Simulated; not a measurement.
# ZnS: stress in a strained cell

Aim: deform ZnS (zz strain of -2 %) and compute stress, forces and field gradients with LAPW, PAW and all-electron datasets made for the crystal.

Method: DFT PBEsol, scalar-relativistic.

## (1) The starting structure

It takes space group F-43m (No. 216, cubic). Conventional cell: a = 5.409 Å, b = 5.409 Å, c = 5.409 Å, α = 90.00°, β = 90.00°, γ = 90.00°. Zn (site symmetry -43m) has 4 S at 2.34 Å as nearest neighbours. S (site symmetry -43m) has 4 Zn at 2.34 Å as nearest neighbours.

Structure file:

```cif
data_structure
_symmetry_space_group_name_H-M 'F-43m'
_symmetry_Int_Tables_number 216
_cell_length_a 5.4093
_cell_length_b 5.4093
_cell_length_c 5.4093
_cell_angle_alpha 90.000
_cell_angle_beta 90.000
_cell_angle_gamma 90.000
_cell_volume 158.28
loop_
_atom_site_label
_atom_site_type_symbol
_atom_site_symmetry_multiplicity
_atom_site_Wyckoff_symbol
_atom_site_fract_x
_atom_site_fract_y
_atom_site_fract_z
_atom_site_occupancy
Zn1 Zn 4 a 0.00000 0.00000 0.00000 1
S1 S 4 c 0.25000 0.25000 0.25000 1
```

The file gives the conventional cell by its symmetry; the runs use the cell typed in the input.

Atoms are numbered in the order of the input: Zn1, S2.

## (2) After the deformation

Space group F-43m before, I-4m2 after.

## (3) All-electron LAPW

File input.yaml:

```yaml
crystal:
  lattice:
    - [0.0, 2.70465, 2.650557]
    - [2.70465, 0.0, 2.650557]
    - [2.70465, 2.70465, 0.0]
  atoms:
    - { symbol: Zn, position: [0.0, 0.0, 0.0] }
    - { symbol: S, position: [0.75, 0.75, 0.75] }
kpoints:
  mp_grid: { grid: [9, 9, 9] }
  band_path:
    path:
      - [0.0, 0.0, 0.0]
      - [0.0, 0.5, 0.5]
      - [0.25, 0.75, 0.5]
      - [0.0, 0.5, 0.0]
      - [0.0, 0.0, 0.0]
      - [0.5, 0.5, 0.0]
      - [0.3801541025, 0.6198458975, 0.0]
      - [-0.3801541025, 0.3801541025, 0.0]
      - [0.0, 0.0, 0.0]
    npoints: 5
scf:
  occupations: { method: fermi_dirac, width: 0.01 }
hamiltonian:
  xc: pbesol
  pseudopotentials: { kind: all_electron, lapw: { basis_error: 0.00025 } }
output:
  forces: true
  stress: true
  eigenvalues: true
```

On the command line:

```sh
dft run input.yaml --threads 1 --pin off --max-ram 3072MiB --backend cpu --events-out ev --progress --plain --runs-dir out
```

The program printed (excerpt; [...] marks lines left out):

```text
LAPW: plane waves up to 9.379 Å⁻¹, error target 2.5e-4 eV per atom; small_component_spin mean_spin; S in spheres of 1.042 Å, 14 of its electrons in bands, Dirac shells []; Zn in spheres of 1.285 Å, 20 of its electrons in bands, Dirac shells []
[...]
Pseudopotentials: kind: all_electron
Pseudopotential: Zn, LAPW, valence charge 20, Koelling and Harmon's equation, gaussian nucleus
Pseudopotential: S, LAPW, valence charge 14, Koelling and Harmon's equation, gaussian nucleus
Functional definition: PBEsol
[...]
Crystal: 2 atoms, lattice volume = 38.778 Å³
Basis set: ecut = 335.15604827672536 eV, 535 PW (Γ), exchange–correlation at level 2
Bands: 21, of which v1, the nominal top of the filled ones, is band 17 counted from 1 (16 counted from 0)
Symmetry: 8 space group operations
Space group: I-4m2 (ITA 119), of the structure as read, at distance tolerance 3.4e-5 Å
k-points: 75 of 729 (time reversal used)
[...]
SCF iter   1: F=—  HF=-59682.489103 eV  |F-HF|=—  |Δ(HF+E_count)|=         —  Δρ=3.89e-2  dr2=9.25e-1  ethr=2.71e-3  ⟨swp⟩=2.0  Hψ=10724  notcnv=0
[...]
the basis was enlarged: its passes take 1.9 MiB over the memory plan, 1 of 1 planned eigensolver slots
[...]
SCF iter   7: F=-59682.070160 eV  HF=-59682.070160 eV  |F-HF|=6.39e-9  |Δ(HF+E_count)|=   9.67e-7  Δρ=4.07e-6  dr2=5.07e-9  ethr=1.99e-9  ⟨swp⟩=3.0  Hψ=4562  notcnv=0
[...]
NSCF: frozen V_eff on 41 k-points
SCF converged after 7 iterations
Free energy (F): -59682.070160 eV
[...]
E sigma→0 (E₀):  -59682.070160 eV
Fermi energy:    8.513230 eV
[...]
--- Forces (eV/Å), atoms counted from 1 ---
  atom   1  Zn    -0.00000000    -0.00000000    -0.00000000
  atom   2  S      0.00000000     0.00000000     0.00000000
[...]
--- Stress (GPa, compression-positive) ---
       -0.998341      -0.000000      -0.000000
       -0.000000      -0.998341      -0.000000
       -0.000000      -0.000000      -0.169836
  P = ⅓ Tr σ = -0.7222 GPa (-7.222 kbar)
--- Band table (eV; the first three rows and the last of 75) ---
  k-point 0: bands = ["-196.8563", "-141.9101", "-141.9101", "-141.9065", "-117.1334", "-71.4672", "-71.4615", "-71.4615", "-5.8070", "1.0199", "1.0199", "1.0313", "1.5388", "1.5464", "7.4424", "7.4424", "7.5122", "9.5142", "13.7308", "13.7308", "13.7352"]
[...]
```

Run time: 18 s. Hardware: 1 thread of Intel Xeon 6975P-C (Granite Rapids), shared host; peak memory 0.43 GiB.

Read from it: pressure -0.72 GPa; gap 2.00 eV, direct at Γ.

## (4) Frozen-core PAW

File input.yaml:

```yaml
crystal:
  lattice:
    - [0.0, 2.70465, 2.650557]
    - [2.70465, 0.0, 2.650557]
    - [2.70465, 2.70465, 0.0]
  atoms:
    - { symbol: Zn, position: [0.0, 0.0, 0.0] }
    - { symbol: S, position: [0.75, 0.75, 0.75] }
kpoints:
  mp_grid: { grid: [9, 9, 9] }
scf:
  occupations: { method: fermi_dirac, width: 0.01 }
hamiltonian:
  xc: pbesol
  pseudopotentials: { kind: paw }
output:
  forces: true
  stress: true
  eigenvalues: true
  efg: { contact_densities: true }
```

On the command line:

```sh
dft run input.yaml --threads 1 --pin off --max-ram 3072MiB --backend cpu --events-out ev --progress --plain --runs-dir out
```

The program printed (excerpt; [...] marks lines left out):

```text
[...]
Pseudopotentials: kind: paw
Pseudopotential: Zn, paw, valence charge 12, recommended cutoff 420 eV (normal)
Pseudopotential: S, paw, valence charge 6, recommended cutoff 420 eV (normal)
[... 1 set-up line as earlier in the session ...]
[...]
Crystal: 2 atoms, lattice volume = 38.778 Å³
Basis set: ecut = 420 eV, 741 PW (Γ), exchange–correlation on 54×54×54 points (8 copies of the dense FFT grid, shifted against one another)
Bands: 13, of which v1, the nominal top of the filled ones, is band 9 counted from 1 (8 counted from 0)
[... 2 set-up lines as earlier in the session ...]
k-points: 75 of 729 (time reversal used)
[...]
SCF iter   1: F=—  HF=-4167.442513 eV  |F-HF|=—  |Δ(HF+E_count)|=         —  Δρ=5.52e-3  dr2=1.39e-2  ethr=1.77e-3  ⟨swp⟩=5.9  Hψ=6003  notcnv=0
[...]
Fermi energy:    6.958333 eV
[...]
--- Forces (eV/Å), atoms counted from 1 ---
  atom   1  Zn     0.00000000    -0.00000000     0.00000000
  atom   2  S     -0.00000000     0.00000000    -0.00000000
[...]
--- Stress (GPa, compression-positive) ---
       -1.001763       0.000000       0.000000
        0.000000      -1.001763      -0.000000
       -0.000000      -0.000000      -0.172930
  P = ⅓ Tr σ = -0.7255 GPa (-7.255 kbar)
--- PAW observables at the nuclei: V_zz in 10²¹ V/m², potentials from the cell's mean, atoms counted from 1 ---
  atom   1  Zn V_zz =    +0.375110   η = 0.0000   by run symmetry: allowed
            electrostatic potential = -3941.644954 V   contact ρ = 166268.018291 e/Å³
  atom   2  S  V_zz =    -0.405635   η = 0.0000   by run symmetry: allowed
            electrostatic potential = -1633.011569 V   contact ρ = 19697.995141 e/Å³
--- Band table (eV; the first three rows and the last of 75) ---
  k-point 0: bands = ["-7.3630", "-0.5349", "-0.5349", "-0.5231", "-0.0152", "-0.0082", "5.8893", "5.8893", "5.9592", "7.9575", "12.1747", "12.1747", "12.1790"]
[...]
```

Run time: 3.2 s. Hardware: 1 thread of Intel Xeon 6975P-C (Granite Rapids), shared host; peak memory 0.43 GiB.

This run gives: pressure -0.73 GPa; gap on the k mesh 2.00 eV (an odd mesh misses the zone boundary); Vzz Zn1 0.38 (η = 0.00), S2 -0.41 (η = 0.00) (10²¹ V/m²).

## (5) Datasets made for this crystal

input.yaml: that of step 4 with these lines changed.

```diff
@@ -14,3 +14,3 @@
   xc: pbesol
-  pseudopotentials: { kind: paw }
+  pseudopotentials: { kind: all_electron, datasets: crystal }
 output:
```

On the command line:

```sh
dft run input.yaml --threads 1 --pin off --max-ram 3072MiB --backend cpu --events-out ev --progress --plain --runs-dir out
```

The program printed (excerpt; [...] marks lines left out):

```text
[...]
[... 1 set-up line as earlier in the session ...]
Pseudopotential: Zn, paw, valence charge 20, recommended cutoff 280 eV (normal), Koelling and Harmon's equation, gaussian nucleus
Pseudopotential: S, paw, valence charge 6, recommended cutoff 280 eV (normal), Koelling and Harmon's equation, gaussian nucleus
[... 1 set-up line as earlier in the session ...]
[...]
Crystal: 2 atoms, lattice volume = 38.778 Å³
Basis set: ecut = 280 eV, 411 PW (Γ), exchange–correlation on 48×48×48 points (8 copies of the dense FFT grid, shifted against one another)
Bands: 13, of which v1, the nominal top of the filled ones, is band 9 counted from 1 (8 counted from 0)
[... 2 set-up lines as earlier in the session ...]
k-points: 75 of 729 (time reversal used)
[...]
--- Forces (eV/Å), atoms counted from 1 ---
  atom   1  Zn     0.00000000    -0.00000000    -0.00000000
  atom   2  S     -0.00000000     0.00000000     0.00000000
[...]
--- Stress (GPa, compression-positive) ---
       -0.999279      -0.000000      -0.000000
        0.000000      -0.999279      -0.000000
       -0.000000      -0.000000      -0.170954
  P = ⅓ Tr σ = -0.7232 GPa (-7.232 kbar)
  It holds what live shells' own plane waves past their cutoff add
--- PAW observables at the nuclei: V_zz in 10²¹ V/m², potentials from the cell's mean, atoms counted from 1 ---
  atom   1  Zn V_zz =    +0.380020   η = 0.0000   by run symmetry: allowed
            electrostatic potential = -3939.966734 V   contact ρ = 166337.857613 e/Å³
  atom   2  S  V_zz =    -0.407996   η = 0.0000   by run symmetry: allowed
            electrostatic potential = -1631.529227 V   contact ρ = 19715.929129 e/Å³
--- Band table (eV; the first three rows and the last of 75) ---
  k-point 0: bands = ["-5.8070", "1.0199", "1.0199", "1.0313", "1.5388", "1.5464", "7.4425", "7.4425", "7.5122", "9.5143", "13.7308"]
[...]
```

It took 8.7 s on 1 thread of Intel Xeon 6975P-C (Granite Rapids), shared host; peak memory 0.59 GiB.

This run gives: pressure -0.72 GPa; gap on the k mesh 2.00 eV (an odd mesh misses the zone boundary); Vzz Zn1 0.38 (η = 0.00), S2 -0.41 (η = 0.00) (10²¹ V/m²).

## (6) Side by side

Stress (GPa, compression positive):

```tsv
method	xx	yy	zz	yz	xz	xy
LAPW	-1.00	-1.00	-0.17	0.00	0.00	0.00
PAW	-1.00	-1.00	-0.17	0.00	0.00	0.00
crystal datasets	-1.00	-1.00	-0.17	0.00	0.00	0.00
```

```
          method  pressure (GPa)  gap on the k mesh (eV)  Vzz Zn1 (10²¹ V/m²)  Vzz S2 (10²¹ V/m²)  SCF cycles, all passes
            LAPW           -0.72                    2.00                    –                   –                       7
             PAW           -0.73                    2.00                 0.38               -0.41                       6
crystal datasets           -0.72                    2.00                 0.38               -0.41                       9
```

## (7) Results

```
                                 quantity                                              value
                                 pressure  LAPW -0.72, PAW -0.73, crystal datasets -0.72 GPa
largest shear or deviatoric stress (LAPW)                                           0.55 GPa
```

**Reading.** The largest part of the stress beyond the pressure is 0.55 GPa in size, in the zz component; the atoms are carried along and not relaxed. No run of the undeformed cell stands beside it, so the pressure holds what the given cell had before the change. PAW: stress within 0.01 GPa of LAPW. Crystal datasets: stress within 0.01 GPa of LAPW.
